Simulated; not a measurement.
# C₇H₁₇N: a spread of methods and bases, part 2 of 2

Gaussian basis; the settings change from run to run. Earlier steps stand in the parts before.

## 8. B2PLYP/aug-cc-pVDZ

This run has multiplicity 3, a grid of angular degree 23.

in.yaml

```yaml
crystal:
  periodic: [false, false, false]
  atoms:
    - {symbol: C, position_ang: [0.786701, 2.619512, 0.890131]}
    - {symbol: C, position_ang: [1.993133, 1.753539, 0.562287]}
    - {symbol: C, position_ang: [1.832031, 0.853387, -0.660198]}
    - {symbol: C, position_ang: [1.049814, -0.432536, -0.443176]}
    - {symbol: N, position_ang: [-0.343352, -0.195237, -0.130555]}
    - {symbol: C, position_ang: [-1.134611, -1.375501, 0.177344]}
    - {symbol: C, position_ang: [-1.246604, -2.383113, -0.964306]}
    - {symbol: C, position_ang: [-2.510085, -0.932106, 0.642602]}
    - {symbol: H, position_ang: [0.989706, 3.265607, 1.748247]}
    - {symbol: H, position_ang: [0.533943, 3.267116, 0.044430]}
    - {symbol: H, position_ang: [-0.085313, 2.005002, 1.113912]}
    - {symbol: H, position_ang: [2.859682, 2.403585, 0.398855]}
    - {symbol: H, position_ang: [2.244831, 1.130236, 1.428696]}
    - {symbol: H, position_ang: [2.824561, 0.564949, -1.022332]}
    - {symbol: H, position_ang: [1.372297, 1.423809, -1.478617]}
    - {symbol: H, position_ang: [1.192057, -1.074283, -1.329319]}
    - {symbol: H, position_ang: [1.488738, -0.978130, 0.401811]}
    - {symbol: H, position_ang: [-0.783306, 0.323442, -0.883963]}
    - {symbol: H, position_ang: [-0.629824, -1.868608, 1.018528]}
    - {symbol: H, position_ang: [-1.826206, -3.257856, -0.658229]}
    - {symbol: H, position_ang: [-0.267655, -2.735120, -1.295388]}
    - {symbol: H, position_ang: [-1.752939, -1.930847, -1.823677]}
    - {symbol: H, position_ang: [-2.427500, -0.243991, 1.485383]}
    - {symbol: H, position_ang: [-3.039728, -0.416193, -0.165518]}
    - {symbol: H, position_ang: [-3.120381, -1.786657, 0.943042]}
basis:
  gaussian: {orbitals: aug-cc-pVDZ, final_grid: {core_spheres: 8, valence_spheres: 7, degree: 23}}
magnetization: {spin_polarized: true, initial_magnetization: 2}
hamiltonian: {xc: {name: B2PLYP}}
output: {forces: true}
```

Started as:

```bash
dft run in.yaml --threads 4 --pin off --events-out ev --progress --plain --max-ram 66560MiB --backend cuda --devices 0, --max-vram 37GiB
```

Output (excerpt; [...] marks lines left out):

```text
Functional definition: B2PLYP
  name "B2PLYP"
  cite "Grimme, J. Chem. Phys. 124, 034108 (2006) doi:10.1063/1.2148954"
  cite "Becke, Phys. Rev. A 38, 3098 (1988) doi:10.1103/PhysRevA.38.3098"
  cite "Lee, Yang & Parr, Phys. Rev. B 37, 785 (1988) doi:10.1103/PhysRevB.37.785"
[...]
3321 factors; integrals over basis functions are off by at most 5.9e-4 eV
[...]
mean field -9001.01408147 eV, -330.7811663874 hartree, gradient 5.4e-6 eV, S^2 2.007883; 7 other end points of the search recorded, 0 dependent functions left out
8 core orbitals not correlated: weight in the atoms' cores, before any rotation towards them, 1.000 or more for the frozen orbitals, at most 0.000 for the correlated occupied ones
reference -9001.01430770 eV, -330.7811747013 hartree; 26, 24 occupied and 303, 305 virtual orbitals, 3321 factors
second order -40.34432541 eV of doubles, -0.00000000 eV of singles
[...]
Atom 15 at     1.192057    -1.074283    -1.329319 Å, force    -0.729745    -0.057782    -0.403309 eV/Å
Atom 16 at     1.488738    -0.978130     0.401811 Å, force    -0.050705    -0.251553     0.005495 eV/Å
Atom 17 at    -0.783306     0.323442    -0.883963 Å, force    -0.859954     1.534943    -0.706593 eV/Å
Atom 18 at    -0.629824    -1.868608     1.018528 Å, force     0.125081    -0.029460    -0.049976 eV/Å
Atom 19 at    -1.826206    -3.257856    -0.658229 Å, force    -0.181332    -0.011987     0.480839 eV/Å
Atom 20 at    -0.267655    -2.735120    -1.295388 Å, force     0.223336    -0.039211    -0.066292 eV/Å
Atom 21 at    -1.752939    -1.930847    -1.823677 Å, force     0.015076     0.049000    -0.081050 eV/Å
Atom 22 at    -2.427500    -0.243991     1.485383 Å, force    -0.027205     0.123691     0.251562 eV/Å
Atom 23 at    -3.039728    -0.416193    -0.165518 Å, force    -0.043967     0.072494    -0.114420 eV/Å
Atom 24 at    -3.120381    -1.786657     0.943042 Å, force     0.020982    -0.238473     0.081323 eV/Å
Dipole moment:     0.430920    -0.341274     1.008534 e Å
```

Wall time 43 s (1 × H100 (card shared with other runs) with 4 threads of AMD EPYC 7R13, shared host); peak host memory 3.1 GiB.

Largest force 3.593 eV/Å, dipole 5.52 D, ⟨S²⟩ 2.008.

## 9. BHLYP/ANO-RCC-VTZP

Options: charge -1, multiplicity 2, D4 dispersion.

in.yaml, as its differences from that of step 8:

```diff
@@ -29,5 +29,6 @@
 basis:
-  gaussian: {orbitals: aug-cc-pVDZ, final_grid: {core_spheres: 8, valence_spheres: 7, degree: 23}}
-magnetization: {spin_polarized: true, initial_magnetization: 2}
-hamiltonian: {xc: {name: B2PLYP}}
+  gaussian: {orbitals: ANO-RCC-VTZP}
+total_charge: -1
+magnetization: {spin_polarized: true, initial_magnetization: 1}
+hamiltonian: {xc: {name: BHLYP}, dispersion: d4}
 output: {forces: true}
```

Same command.

Output (excerpt; [...] marks lines left out):

```text
Functional definition: BHLYP
  name "BHLYP"
  cite "Becke, J. Chem. Phys. 98, 1372 (1993) doi:10.1063/1.464304"
  cite "Becke, Phys. Rev. A 38, 3098 (1988) doi:10.1103/PhysRevA.38.3098"
  cite "Lee, Yang & Parr, Phys. Rev. B 37, 785 (1988) doi:10.1103/PhysRevB.37.785"
[...]
3070 factors; their error is unknown
[...]
mean field -9027.37160157 eV, -331.7497873854 hartree, gradient 8.2e-7 eV, S^2 0.750119; 9 other end points of the search recorded, 0 dependent functions left out
[...]
reference -9027.37178939 eV, -331.7497942877 hartree; 34, 33 occupied and 444, 445 virtual orbitals, 3070 factors
Total energy: -9028.01527440 eV, -331.7734419257 hartree
Relativity: scalar
Atom 0 at     0.786701     2.619512     0.890131 Å, force    -0.234119     0.077256     0.024409 eV/Å
Atom 1 at     1.993133     1.753539     0.562287 Å, force     0.203288    -0.076143     0.131632 eV/Å
[...]
Atom 15 at     1.192057    -1.074283    -1.329319 Å, force    -0.055859     0.231551     0.273992 eV/Å
Atom 16 at     1.488738    -0.978130     0.401811 Å, force    -0.126559     0.149469    -0.287494 eV/Å
Atom 17 at    -0.783306     0.323442    -0.883963 Å, force     0.209333    -0.253637     0.342288 eV/Å
Atom 18 at    -0.629824    -1.868608     1.018528 Å, force    -0.178512     0.159989    -0.283616 eV/Å
Atom 19 at    -1.826206    -3.257856    -0.658229 Å, force     0.122029     0.198247    -0.072259 eV/Å
Atom 20 at    -0.267655    -2.735120    -1.295388 Å, force    -0.261475     0.069445     0.059902 eV/Å
Atom 21 at    -1.752939    -1.930847    -1.823677 Å, force     0.173038    -0.179817     0.250885 eV/Å
Atom 22 at    -2.427500    -0.243991     1.485383 Å, force    -0.030250    -0.154444    -0.177156 eV/Å
Atom 23 at    -3.039728    -0.416193    -0.165518 Å, force     0.139033    -0.161839     0.251726 eV/Å
Atom 24 at    -3.120381    -1.786657     0.943042 Å, force     0.151006     0.225184    -0.091448 eV/Å
Dipole moment:     0.244037     0.159140     0.570439 e Å
```

It took 55 s on 1 × H100 (card shared with other runs) with 4 threads of AMD EPYC 7R13, shared host; peak host memory 1.8 GiB.

Largest force 0.475 eV/Å, ⟨S²⟩ 0.750.

## 10. BLYP/pcseg-2

in.yaml, as its differences from that of step 9:

```diff
@@ -29,6 +29,3 @@
 basis:
-  gaussian: {orbitals: ANO-RCC-VTZP}
-total_charge: -1
-magnetization: {spin_polarized: true, initial_magnetization: 1}
-hamiltonian: {xc: {name: BHLYP}, dispersion: d4}
-output: {forces: true}
+  gaussian: {orbitals: pcseg-2}
+hamiltonian: {xc: {name: BLYP}}
```

Same command.

Output:

```text
Functional definition: BLYP
  name "BLYP"
  cite "Becke, Phys. Rev. A 38, 3098 (1988) doi:10.1103/PhysRevA.38.3098"
  cite "Lee, Yang & Parr, Phys. Rev. B 37, 785 (1988) doi:10.1103/PhysRevB.37.785"
  parameter beta = 0.0042
  parameter a = 0.04918
  parameter b = 0.132
  parameter c = 0.2533
  parameter d = 0.349
  exchange = b88_x(beta = beta)
  correlation = lyp_c(a = a, b = b, c = c, d = d)
2156 factors; their error is unknown
mean field evaluation 1: about -8987.9191 eV, gradient 1.2e2 eV
mean field evaluation 2: about -8841.9883 eV, gradient 2.5e2 eV
mean field evaluation 4: about -9023.8530 eV, gradient 2.4e1 eV
mean field evaluation 8: about -9025.0463 eV, gradient 9.9e-2 eV
mean field evaluation 16: about -9024.9070 eV, gradient 3.1e-4 eV
mean field -9024.90702549 eV, -331.6592158851 hartree, gradient 5.1e-5 eV, S^2 0.000000; 0 other end points of the search recorded, 0 dependent functions left out
reference -9024.90755965 eV, -331.6592355151 hartree; 33, 33 occupied and 445, 445 virtual orbitals, 2156 factors
Total energy: -9024.90755965 eV, -331.6592355151 hartree
```

Run time: 6.5 s. Hardware: 1 × H100 (card shared with other runs) with 4 threads of AMD EPYC 7R13, shared host; peak host memory 1 GiB.

## 11. All runs side by side

```
                level  charge  multiplicity  geometry  functions  energy (eV)   time
       r2SCAN/pcseg-2       0             1   relaxed        478    -9024.417    8 s
      BHLYP/def2-SVPD       0             3    scaled        296    -8987.850   11 s
    CCSD(T)/def2-SVPD       0             1   relaxed        296    -8995.759   52 s
 CAM-B3LYP/def2-TZVPP       0             1   relaxed        486    -9025.092    8 s
rPW86-PBE/aug-cc-pVTZ       0             1   relaxed        759    -9050.880   11 s
       revPBE0/6-31G*       0             1   relaxed        154    -9026.463   11 s
   B2PLYP/aug-cc-pVDZ       0             3   relaxed        337    -9011.907   43 s
   BHLYP/ANO-RCC-VTZP      -1             2   relaxed        478    -9028.015   55 s
         BLYP/pcseg-2       0             1   relaxed        478    -9024.908  6.5 s
```

## 12. Results

What follows sums up all 2 parts.

```
                                         quantity                     value
                                             runs                         9
                                         quickest       BLYP/pcseg-2, 6.5 s
                                          slowest  BHLYP/ANO-RCC-VTZP, 55 s
spread of total energies, same state and geometry                   55.1 eV
                  dipole, same state and geometry            0.90 to 1.00 D
```

In words: BHLYP/ANO-RCC-VTZP took 8 times as long as BLYP/pcseg-2. The jobs differ in tasks and options as well as level. The totals spread over 55 eV; they can't be compared across methods or bases. At the PBE0-D4/def2-TZVP geometry and in the same state, runs without warnings or point charges leave forces up to 0.30 eV/Å (revPBE0/6-31G*). At that geometry and state the dipole changes by 11 % between the lowest and highest value.
